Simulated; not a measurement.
# CH3AlF2: a spread of methods and bases, part 2 of 2

Gaussian basis; the settings change from run to run. The steps go on from the part before.

## Step 7: CAM-B3LYP/def2-TZVP

Set apart from the defaults: high accuracy.

in.yaml

```yaml
crystal:
  periodic: [false, false, false]
  atoms:
    - {symbol: F, position_ang: [-1.721665, 0.760984, 0.034035]}
    - {symbol: C, position_ang: [-0.340088, 0.803436, -0.134198]}
    - {symbol: Al, position_ang: [0.519530, -0.954016, 0.129801]}
    - {symbol: F, position_ang: [-0.406123, -2.263023, 0.504921]}
    - {symbol: H, position_ang: [-0.132537, 1.197473, -1.138600]}
    - {symbol: H, position_ang: [0.064008, 1.549197, 0.564190]}
    - {symbol: H, position_ang: [2.077975, -1.162050, -0.005950]}
basis:
  gaussian: {orbitals: def2-TZVP}
hamiltonian: {xc: {name: CAM-B3LYP}}
accuracy: high
```

Started as:

```console
> dft run in.yaml --threads 2 --pin off --events-out ev --progress --plain --max-ram 4352MiB
```

Log:

```text
Functional definition: CAM-B3LYP
  name "CAM-B3LYP"
  cite "Yanai, Tew & Handy, Chem. Phys. Lett. 393, 51 (2004) doi:10.1016/j.cplett.2004.06.011"
  cite "Iikura, Tsuneda, Yanai & Hirao, J. Chem. Phys. 115, 3540 (2001) doi:10.1063/1.1383587"
  cite "Becke, Phys. Rev. A 38, 3098 (1988) doi:10.1103/PhysRevA.38.3098"
  cite "Lee, Yang & Parr, Phys. Rev. B 37, 785 (1988) doi:10.1103/PhysRevB.37.785"
  cite "Vosko, Wilk & Nusair, Can. J. Phys. 58, 1200 (1980) doi:10.1139/p80-159"
  parameter alpha = 0.19
  parameter beta = 0.46
  parameter omega = 0.33/bohr
  parameter ac = 0.81
  # Exact exchange under (alpha + beta erf(omega r))/r, Becke's under what is left of 1/r.
  exchange = (1 - alpha - beta)*b88_x + beta*b88_x_sr(omega) + alpha*exact_x + beta*exact_x_lr(omega)
  correlation = (1 - ac)*vwn5_c + ac*lyp_c
2606 factors; integrals over basis functions are off by at most 4.7e-9 eV
435 factors; integrals over basis functions are off by at most 2.1e-9 eV
mean field evaluation 1: about -13115.3959 eV, gradient 4.9e1 eV
mean field evaluation 2: about -13113.5253 eV, gradient 6.5e1 eV
mean field evaluation 4: about -13119.4271 eV, gradient 1.9e0 eV
mean field evaluation 8: about -13119.5235 eV, gradient 1.1e-1 eV
mean field evaluation 16: about -13119.5235 eV, gradient 4.2e-5 eV
mean field -13119.52352268 eV, -482.1335967262 hartree, gradient 1.8e-8 eV, S^2 0.000000; 0 other end points of the search recorded, 0 dependent functions left out
reference -13119.52354200 eV, -482.1335974360 hartree; 20, 20 occupied and 128, 128 virtual orbitals, 2606 factors
Total energy: -13119.52354200 eV, -482.1335974360 hartree
```

Wall time 10 s (2 threads of Arm Neoverse V1, shared host); peak memory 0.64 GiB.

## Step 8: B3LYP/6-31++G**

This run has atoms shaken by 0.08 Å, a point charge of 0.50 e beside it, D3(BJ) with three-body dispersion.

in.yaml

```yaml
crystal:
  periodic: [false, false, false]
  atoms:
    - {symbol: F, position_ang: [-1.857358, 0.661440, -0.083863]}
    - {symbol: C, position_ang: [-0.326959, 0.790337, -0.200664]}
    - {symbol: Al, position_ang: [0.418864, -1.003844, 0.182940]}
    - {symbol: F, position_ang: [-0.417733, -2.213048, 0.339916]}
    - {symbol: H, position_ang: [-0.252736, 1.272676, -1.098200]}
    - {symbol: H, position_ang: [0.005395, 1.610003, 0.644904]}
    - {symbol: H, position_ang: [2.125596, -1.172112, -0.080046]}
basis:
  gaussian: {orbitals: "6-31++G**", point_charges: [{charge: 0.50, position_ang: [6.231, -0.266, 0.047]}]}
hamiltonian: {xc: {name: B3LYP}, dispersion: d3bjatm}
output: {forces: true}
```

Launched as before.

Log:

```text
Functional definition: B3LYP
  name "B3LYP"
  cite "Stephens, Devlin, Chabalowski & Frisch, J. Phys. Chem. 98, 11623 (1994) doi:10.1021/j100096a001"
  cite "Becke, Phys. Rev. A 38, 3098 (1988) doi:10.1103/PhysRevA.38.3098"
  cite "Lee, Yang & Parr, Phys. Rev. B 37, 785 (1988) doi:10.1103/PhysRevB.37.785"
  cite "Vosko, Wilk & Nusair, Can. J. Phys. 58, 1200 (1980) doi:10.1139/p80-159"
  parameter a0 = 0.2
  parameter ax = 0.72
  parameter ac = 0.81
  exchange = (1 - a0 - ax)*slater_x + ax*b88_x + a0*exact_x
  correlation = (1 - ac)*vwn_rpa_c + ac*lyp_c
822 factors; integrals over basis functions are off by at most 1.6e-3 eV
mean field evaluation 1: about -13111.2513 eV, gradient 5.6e1 eV
mean field evaluation 2: about -13105.0705 eV, gradient 8.3e1 eV
mean field evaluation 4: about -13117.1412 eV, gradient 3.5e0 eV
mean field evaluation 8: about -13117.2474 eV, gradient 4.4e-1 eV
mean field evaluation 16: about -13117.2477 eV, gradient 3.6e-5 eV
mean field -13117.24773914 eV, -482.0499632237 hartree, gradient 3.6e-5 eV, S^2 0.000000; 0 other end points of the search recorded, 0 dependent functions left out
the calculation of the forces begins
reference -13117.24804293 eV, -482.0499743875 hartree; 20, 20 occupied and 78, 78 virtual orbitals, 822 factors
Total energy: -13117.41091782 eV, -482.0559599295 hartree
Atom 0 at    -1.857358     0.661440    -0.083863 Å, force     2.145995     0.137147     0.135826 eV/Å
Atom 1 at    -0.326959     0.790337    -0.200664 Å, force    -2.017448     0.491084     4.779887 eV/Å
Atom 2 at     0.418864    -1.003844     0.182940 Å, force     6.457598     7.283255    -2.059411 eV/Å
Atom 3 at    -0.417733    -2.213048     0.339916 Å, force    -5.027272    -7.263665     1.200846 eV/Å
Atom 4 at    -0.252736     1.272676    -1.098200 Å, force     0.698238     1.111050    -2.670940 eV/Å
Atom 5 at     0.005395     1.610003     0.644904 Å, force    -0.888992    -1.853204    -1.858006 eV/Å
Atom 6 at     2.125596    -1.172112    -0.080046 Å, force    -1.351927     0.110156     0.477601 eV/Å
Dipole moment:     0.365378     0.188103     0.086890 e Å
```

Wall time 2.2 s (2 threads of Arm Neoverse V1, shared host).

Largest force 9.949 eV/Å, dipole 2.02 D.

## Step 9: wB97/def2-TZVPD

Set apart from the defaults: atoms shaken by 0.08 Å, a point charge of 0.50 e beside it, the search for lower states set to full.

in.yaml

```yaml
crystal:
  periodic: [false, false, false]
  atoms:
    - {symbol: F, position_ang: [-1.917778, 0.684908, 0.079924]}
    - {symbol: C, position_ang: [-0.298551, 0.827625, -0.198716]}
    - {symbol: Al, position_ang: [0.552634, -1.036384, 0.207199]}
    - {symbol: F, position_ang: [-0.362527, -2.222767, 0.564522]}
    - {symbol: H, position_ang: [-0.224742, 1.126846, -1.251303]}
    - {symbol: H, position_ang: [-0.007661, 1.583570, 0.642592]}
    - {symbol: H, position_ang: [2.048951, -1.144858, -0.093035]}
basis:
  gaussian: {orbitals: def2-TZVPD, point_charges: [{charge: 0.50, position_ang: [5.056, 0.684, 0.832]}]}
hamiltonian: {xc: {name: wB97}}
scf: {lower_state_search: full}
```

The command is unchanged.

Log:

```text
Functional definition: wB97
  name "wB97"
  cite "Chai & Head-Gordon, J. Chem. Phys. 128, 084106 (2008) doi:10.1063/1.2834918"
  cite "Becke, J. Chem. Phys. 107, 8554 (1997) doi:10.1063/1.475007"
  parameter omega = 0.4/bohr
  parameter cx1 = 1.13116
  parameter cx2 = -2.74915
  parameter cx3 = 12.0900
  parameter cx4 = -5.71642
  parameter css1 = -2.55352
  parameter css2 = 11.8926
  parameter css3 = -26.9452
  parameter css4 = 17.0927
  parameter cos1 = 3.99051
  parameter cos2 = -17.0066
  parameter cos3 = 1.07292
  parameter cos4 = 8.88211
  # The coefficients of nought are those of the uniform gas.
  exchange = spin_sum(e_x_unif_sr(omega)*poly(b97_u_x, 1, cx1, cx2, cx3, cx4)) + exact_x_lr(omega)
  correlation = spin_sum(e_c_pw_same_spin*poly(b97_u_same, 1, css1, css2, css3, css4))
      + integral(e_c_pw_opposite_spin*poly(b97_u_opposite, 1, cos1, cos2, cos3, cos4))
985 factors; their error is unknown
419 factors; integrals over basis functions are off by at most 3.5e-5 eV
mean field evaluation 1: about -13115.2758 eV, gradient 4.7e1 eV
mean field evaluation 2: about -13114.7139 eV, gradient 5.8e1 eV
mean field evaluation 4: about -13118.8470 eV, gradient 2.6e0 eV
mean field evaluation 8: about -13118.8587 eV, gradient 4.4e-2 eV
mean field evaluation 16: about -13118.8408 eV, gradient 5.7e-5 eV
mean field -13118.84081577 eV, -482.1085077097 hartree, gradient 5.7e-5 eV, S^2 0.000000; 0 other end points of the search recorded, 0 dependent functions left out
reference -13118.84080011 eV, -482.1085071342 hartree; 20, 20 occupied and 167, 167 virtual orbitals, 985 factors
Total energy: -13118.84080011 eV, -482.1085071342 hartree
```

Run time: 8 s. Hardware: 2 threads of Arm Neoverse V1, shared host; peak memory 0.33 GiB.

## Step 10: r2SCAN50/def2-SVP

Options: D4 dispersion.

in.yaml

```yaml
crystal:
  periodic: [false, false, false]
  atoms:
    - {symbol: F, position_ang: [-1.721665, 0.760984, 0.034035]}
    - {symbol: C, position_ang: [-0.340088, 0.803436, -0.134198]}
    - {symbol: Al, position_ang: [0.519530, -0.954016, 0.129801]}
    - {symbol: F, position_ang: [-0.406123, -2.263023, 0.504921]}
    - {symbol: H, position_ang: [-0.132537, 1.197473, -1.138600]}
    - {symbol: H, position_ang: [0.064008, 1.549197, 0.564190]}
    - {symbol: H, position_ang: [2.077975, -1.162050, -0.005950]}
basis:
  gaussian: {orbitals: def2-SVP}
hamiltonian: {xc: {name: r2SCAN50}, dispersion: d4}
output: {forces: true}
```

Launched as before.

Log:

```text
Functional definition: r2SCAN50
  name "r2SCAN50"
  cite "Bursch, Neugebauer, Ehlert & Grimme, J. Chem. Phys. 156, 134105 (2022) doi:10.1063/5.0086040"
  cite "Furness, Kaplan, Ning, Perdew & Sun, J. Phys. Chem. Lett. 11, 8208 (2020) doi:10.1021/acs.jpclett.0c02405"
  cite "Furness, Kaplan, Ning, Perdew & Sun, J. Phys. Chem. Lett. 11, 9248 (2020) doi:10.1021/acs.jpclett.0c03077"
  parent r2scan
  parameter a = 0.5
  parameter k0 = 0.174
  parameter k1 = 0.065
  parameter a1 = 4.9479
  exchange = (1 - a)*r2scan_x(k0 = k0, k1 = k1, a1 = a1) + a*exact_x
  correlation = r2scan_c
717 factors; integrals over basis functions are off by at most 1.4e-3 eV
mean field evaluation 1: about -13102.3354 eV, gradient 3.8e1 eV
mean field evaluation 2: about -13102.5385 eV, gradient 3.9e1 eV
mean field evaluation 4: about -13104.8219 eV, gradient 1.1e0 eV
mean field evaluation 8: about -13105.0849 eV, gradient 1.8e-1 eV
mean field evaluation 16: about -13105.0850 eV, gradient 1.6e-5 eV
mean field -13105.08500316 eV, -481.6029909204 hartree, gradient 1.6e-5 eV, S^2 0.000000; 0 other end points of the search recorded, 0 dependent functions left out
the calculation of the forces begins
reference -13105.08500964 eV, -481.6029911586 hartree; 20, 20 occupied and 55, 55 virtual orbitals, 717 factors
Total energy: -13105.11407346 eV, -481.6040592343 hartree
Atom 0 at    -1.721665     0.760984     0.034035 Å, force     0.799730    -0.030949    -0.085958 eV/Å
Atom 1 at    -0.340088     0.803436    -0.134198 Å, force    -0.660362    -0.079405     0.094021 eV/Å
Atom 2 at     0.519530    -0.954016     0.129801 Å, force     0.076576     0.199674    -0.051799 eV/Å
Atom 3 at    -0.406123    -2.263023     0.504921 Å, force    -0.022292    -0.064665     0.016402 eV/Å
Atom 4 at    -0.132537     1.197473    -1.138600 Å, force     0.004531    -0.011381     0.070847 eV/Å
Atom 5 at     0.064008     1.549197     0.564190 Å, force    -0.011074    -0.038186    -0.060376 eV/Å
Atom 6 at     2.077975    -1.162050    -0.005950 Å, force    -0.187109     0.024912     0.016862 eV/Å
Dipole moment:     0.509128     0.291307    -0.118229 e Å
```

Run time: 2.8 s. Hardware: 2 threads of Arm Neoverse V1, shared host.

Largest force 0.805 eV/Å, dipole 2.87 D.

## Step 11: All runs side by side

| level | charge | multiplicity | geometry | functions | energy (eV) | time |
| --- | --- | --- | --- | --- | --- | --- |
| SVWN5/def2-SVPD | -1 | 2 | shaken | 114 | -13048.874 | 3.5 s |
| LC-wPBE/def2-TZVPP | 0 | 1 | scaled | 177 | -13114.866 | 2 s |
| B3LYP/6-31G* | 1 | 2 | relaxed, point charge | 70 | -13104.514 | 6.5 s |
| PBE/cc-pVDZ | 0 | 1 | relaxed | 75 | -13107.332 | 0.6 s |
| wB97X-V/cc-pVTZ | -1 | 2 | relaxed | 166 | -13116.703 | 21 s |
| CAM-B3LYP/def2-TZVP | 0 | 1 | relaxed | 148 | -13119.524 | 10 s |
| B3LYP/6-31++G** | 0 | 1 | shaken, point charge | 98 | -13117.411 | 2.2 s |
| wB97/def2-TZVPD | 0 | 1 | shaken, point charge | 187 | -13118.841 | 8 s |
| r2SCAN50/def2-SVP | 0 | 1 | relaxed | 75 | -13105.114 | 2.8 s |

## Step 12: What came out

This closing draws on all 2 parts.

```
                                         quantity                  value
                                             runs                      9
                                         quickest     PBE/cc-pVDZ, 0.6 s
                                          slowest  wB97X-V/cc-pVTZ, 21 s
spread of total energies, same state and geometry                14.4 eV
```

**Reading.** Run time spans a factor of 35, from PBE/cc-pVDZ to wB97X-V/cc-pVTZ. The jobs differ in tasks and options as well as level. The totals spread over 14 eV; they can't be compared across methods or bases. At the PBE0-D4/def2-TZVP geometry and in the same state, runs without warnings or point charges leave forces up to 0.80 eV/Å (r2SCAN50/def2-SVP).
